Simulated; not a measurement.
**C₆H₁₂N₂O: trial inputs and their diagnosis**

Aim: try 3 inputs for C₆H₁₂N₂O as typed, read how each ends, and find what has to change.

Program: an electronic-structure code, Gaussian basis. Level of theory: the settings change from run to run. These are calculated values, not measurements.

2 further runs of the same task are left out: 2 that didn't finish.

### Step 1. The molecule

The structure was relaxed beforehand with PBE0-D4/def2-SVP.

21 atoms, charge 0, spin multiplicity 1.

Atoms are counted from 1 here; the program's logs count them from 0.

Bond lengths: C1–C2 1.524 Å, C1–H9 1.101 Å, C1–H10 1.101 Å, C1–H11 1.101 Å, C2–N3 1.444 Å, C2–H12 1.102 Å, C2–H13 1.103 Å, N3–C4 1.400 Å, N3–C8 1.445 Å, C4–C5 1.344 Å, C4–H14 1.089 Å, C5–N6 1.400 Å, C5–H15 1.088 Å, N6–C7 1.435 Å, N6–C8 1.445 Å, C7–H16 1.100 Å, C7–H17 1.111 Å, C7–H18 1.100 Å and more. Angles: C2–C1–H9 110.8°, C2–C1–H10 111.0°, C2–C1–H11 111.6°, H9–C1–H10 108.2°, H9–C1–H11 107.6°, H10–C1–H11 107.6°, C1–C2–N3 115.0°, C1–C2–H12 110.6°, C1–C2–H13 109.9°, N3–C2–H12 107.0°, N3–C2–H13 108.0°, H12–C2–H13 105.9°, C2–N3–C4 122.0°, C2–N3–C8 118.6°, C4–N3–C8 108.4°, N3–C4–C5 109.1°, N3–C4–H14 121.1°, C5–C4–H14 129.2° and more.

### Step 2. Input 1

in.yaml reads:

```yaml
crystal:
  periodic: [false, false, false]
  atoms:
    - {symbol: C, position_ang: [2.464645, 0.828870, 0.282914]}
    - {symbol: C, position_ang: [1.952343, -0.393642, -0.468763]}
    - {symbol: N, position_ang: [0.579798, -0.747454, -0.193107]}
    - {symbol: C, position_ang: [0.162251, -1.170148, 1.074837]}
    - {symbol: C, position_ang: [-1.134186, -0.857222, 1.238255]}
    - {symbol: N, position_ang: [-1.601538, -0.225354, 0.079221]}
    - {symbol: C, position_ang: [-2.658354, 0.744736, 0.112738]}
    - {symbol: C, position_ang: [-0.471239, 0.053698, -0.776952]}
    - {symbol: H, position_ang: [3.516766, 1.029971, 0.029912]}
    - {symbol: H, position_ang: [2.396041, 0.679054, 1.371446]}
    - {symbol: H, position_ang: [1.884121, 1.730383, 0.033002]}
    - {symbol: H, position_ang: [2.033359, -0.241587, -1.556897]}
    - {symbol: H, position_ang: [2.582232, -1.268977, -0.237325]}
    - {symbol: H, position_ang: [0.808070, -1.778801, 1.705183]}
    - {symbol: H, position_ang: [-1.816881, -1.145037, 2.035499]}
    - {symbol: H, position_ang: [-2.999899, 0.944802, -0.913236]}
    - {symbol: H, position_ang: [-2.350230, 1.708043, 0.571501]}
    - {symbol: H, position_ang: [-3.513624, 0.350975, 0.681320]}
    - {symbol: H, position_ang: [-0.223098, 1.144072, -0.782467]}
    - {symbol: O, position_ang: [-0.700326, -0.221433, -2.121331]}
    - {symbol: H, position_ang: [-0.910251, -1.164939, -2.165752]}
basis:
  gaussian: {orbitals: 6-31G, nuclear_model: gaussian}
magnetization: {spin_polarized: true, initial_magnetization: 0}
hamiltonian: {xc: {name: wB97X-D}, dispersion: d3bj}
scf: {lower_state_search: full}
output: {forces: true}
```

Run with:

```
$ dft run in.yaml --threads 4 --pin off --events-out ev --progress --plain --max-ram 8704MiB
```

Standard output:

```text
Error: YAML parse error: error: line 28 column 19: hamiltonian.xc: no functional is named "wB97X-D"; the names, which are not case-sensitive, are SVWN5, SPW92, PBE, PBE0, PBEsol, revPBE, revPBE0, RPBE, rPW86-PBE, HSE06, wPBEh, LC-wPBE, HISS, HF, BLYP, B3LYP, B3LYP5, BHLYP, CAM-B3LYP, r2SCAN, r2SCANh, r2SCAN0, r2SCAN50, B97, wB97, wB97X, wB97X-V, B97M-V, wB97M-V, B2PLYP, B2GP-PLYP, PBE0-DH, PBE-QIDH
  --> <input>:28:19
   |
26 |   gaussian: {orbitals: 6-31G, nuclear_model: gaussian}
27 | magnetization: {spin_polarized: true, initial_magnetization: 0}
28 | hamiltonian: {xc: {name: wB97X-D}, dispersion: d3bj}
   |                   ^ hamiltonian.xc: no functional is named "wB97X-D"; the names, which are not case-sensitive, are SVWN5, SPW92, PBE, PBE0, PBEsol, revPBE, revPBE0, RPBE, rPW86-PBE, HSE06, wPBEh, LC-wPBE, HISS, HF, BLYP, B3LYP, B3LYP5, BHLYP, CAM-B3LYP, r2SCAN, r2SCANh, r2SCAN0, r2SCAN50, B97, wB97, wB97X, wB97X-V, B97M-V, wB97M-V, B2PLYP, B2GP-PLYP, PBE0-DH, PBE-QIDH
29 | scf: {lower_state_search: full}
30 | output: {forces: true}
   |
```

Run time: 0.05 s. Hardware: 4 threads of Intel Xeon Platinum 8259CL at 2.50GHz, shared host.

Diagnosis: Refused before any calculation. The method's name isn't one that the program takes here. Fix: name a functional that the program knows.

### Step 3. Input 2

in.yaml reads:

```yaml
crystal:
  periodic: [false, false, false]
  atoms:
    - {symbol: C, position_ang: [2.415816, 0.819136, 0.527981]}
    - {symbol: C, position_ang: [2.071384, -0.353059, -0.342635]}
    - {symbol: N, position_ang: [0.518159, -0.566426, -0.199561]}
    - {symbol: C, position_ang: [0.107182, -1.166664, 1.209300]}
    - {symbol: C, position_ang: [-0.929749, -0.865222, 1.318135]}
    - {symbol: N, position_ang: [-1.508758, -0.160758, 0.216760]}
    - {symbol: C, position_ang: [-2.658902, 0.857163, 0.017692]}
    - {symbol: C, position_ang: [-0.485593, 0.110183, -1.061242]}
    - {symbol: H, position_ang: [3.603076, 1.050096, 0.029210]}
    - {symbol: H, position_ang: [2.389621, 0.785586, 1.341393]}
    - {symbol: H, position_ang: [1.847772, 1.769083, -0.142505]}
    - {symbol: H, position_ang: [2.066480, -0.321004, -1.373849]}
    - {symbol: H, position_ang: [2.629531, -1.173505, -0.086036]}
    - {symbol: H, position_ang: [0.937362, -1.759159, 1.861737]}
    - {symbol: H, position_ang: [-1.820522, -1.117870, 1.883798]}
    - {symbol: H, position_ang: [-2.920306, 0.852574, -0.916231]}
    - {symbol: H, position_ang: [-2.464619, 1.788926, 0.525715]}
    - {symbol: H, position_ang: [-3.577093, 0.501415, 0.610822]}
    - {symbol: H, position_ang: [-0.224128, 1.184919, -0.848684]}
    - {symbol: O, position_ang: [-0.798510, -0.326315, -2.083152]}
    - {symbol: H, position_ang: [-1.024933, -1.210484, -2.165760]}
basis:
  gaussian: {orbitals: def2-mTZVP}
magnetization: {spin_polarized: true, initial_magnetization: 0}
hamiltonian: {xc: {name: HF}}
correlation: {method: mp2, frozen_orbitals: {C: 9}}
scf: {omitted_lower_state_checks: [starts]}
```

The command is unchanged.

Standard output:

```text
Functional definition: HF
  name "HF"
  cite "Fock, Z. Phys. 61, 126 (1930) doi:10.1007/BF01340294"
  parent pbe
  exchange = exact_x
  correlation = 0
these checks for a lower state are left out or cut short: starts
Error: "frozen_orbitals" has no count for N
```

Wall time 0.05 s (4 threads of Intel Xeon Platinum 8259CL at 2.50GHz, shared host).

What is wrong: The program refused the input. Frozen orbitals are typed for one element alone, and the program wants a count for each. Its coordinates are also moved off the relaxed structure. Cure: leave frozen_orbitals out, or give every element a count that its core really has.

### Step 4. Input 3

in.yaml reads:

```yaml
crystal:
  periodic: [false, false, false]
  atoms:
    - {symbol: C, position_ang: [4.657506, 1.566339, 0.534630]}
    - {symbol: C, position_ang: [3.689395, -0.743876, -0.885835]}
    - {symbol: N, position_ang: [1.095660, -1.412485, -0.364919]}
    - {symbol: C, position_ang: [0.306610, -2.211261, 2.031149]}
    - {symbol: C, position_ang: [-2.143301, -1.619915, 2.339964]}
    - {symbol: N, position_ang: [-3.026469, -0.425857, 0.149706]}
    - {symbol: C, position_ang: [-5.023562, 1.407348, 0.213045]}
    - {symbol: C, position_ang: [-0.890513, 0.101474, -1.468227]}
    - {symbol: H, position_ang: [6.645727, 1.946364, 0.056526]}
    - {symbol: H, position_ang: [4.527864, 1.283226, 2.591659]}
    - {symbol: H, position_ang: [3.560475, 3.269952, 0.062365]}
    - {symbol: H, position_ang: [3.842493, -0.456533, -2.942110]}
    - {symbol: H, position_ang: [4.879713, -2.398021, -0.448479]}
    - {symbol: H, position_ang: [1.527032, -3.361448, 3.222331]}
    - {symbol: H, position_ang: [-3.433409, -2.163807, 3.846537]}
    - {symbol: H, position_ang: [-5.668989, 1.785418, -1.725766]}
    - {symbol: H, position_ang: [-4.441294, 3.227734, 1.079981]}
    - {symbol: H, position_ang: [-6.639790, 0.663247, 1.287509]}
    - {symbol: H, position_ang: [-0.421594, 2.161983, -1.478648]}
    - {symbol: O, position_ang: [-1.323425, -0.418448, -4.008736]}
    - {symbol: H, position_ang: [-1.720125, -2.201417, -4.092681]}
basis:
  gaussian: {orbitals: def2-TZVP}
total_charge: -1
magnetization: {spin_polarized: true, initial_magnetization: 1}
hamiltonian: {xc: {name: PBE0}, dispersion: d4, pseudopotentials: {relativity: scalar}}
scf: {lower_state_search: off}
```

Same command.

Standard output, shortened:

```text
Functional definition: PBE0
  name "PBE0"
  cite "Adamo & Barone, J. Chem. Phys. 110, 6158 (1999) doi:10.1063/1.478522"
  cite "Perdew, Burke & Ernzerhof, Phys. Rev. Lett. 77, 3865 (1996) doi:10.1103/PhysRevLett.77.3865"
  parent pbe
[...]
2069 factors; their error is unknown
[...]
mean field -11364.43667783 eV, -417.6353448184 hartree, gradient 2.7e-6 eV, S^2 10.245106; 0 other end points of the search recorded, 0 dependent functions left out
reference -11364.43675301 eV, -417.6353475812 hartree; 36, 35 occupied and 315, 316 virtual orbitals, 2069 factors
Total energy: -11364.75202680 eV, -417.6469336795 hartree
Relativity: scalar
Checks for a lower state left out: stability, starts, cluster_reference, orbital_swaps, neighbouring_geometries, increment
```

It took 21 s on 4 threads of Intel Xeon Platinum 8259CL at 2.50GHz, shared host; peak memory 1.5 GiB.

Diagnosis: The run converged, but a converged run isn't a right one. The coordinates are in bohr but typed as ångström. The shortest distance is 1.83 Å (O20–H21), against 0.97 Å in the relaxed molecule. It also asks for charge -1 and multiplicity 2, another species or state than the molecule above. Its energy is no property of the relaxed molecule. To mend it, take the coordinates from the file in ångström, and set charge and spin to those of the species named.

### Step 5. How the tries ended

```csv
input,level,ended,cause,time
1,wB97X-D/6-31G,refused,the method's name isn't one that the program takes here,0.05 s
2,MP2/def2-mTZVP,refused,"frozen orbitals are typed for one element alone, and the program wants a count for each",0.05 s
3,PBE0/def2-TZVP,converged,the coordinates are in bohr but typed as ångström,21 s
```

In words: 2 refused, 1 converged. A refusal costs next to no computing time. The dangerous case is the input that converges on a wrong geometry, charge, spin, basis or grid: often only a look at the input shows it.
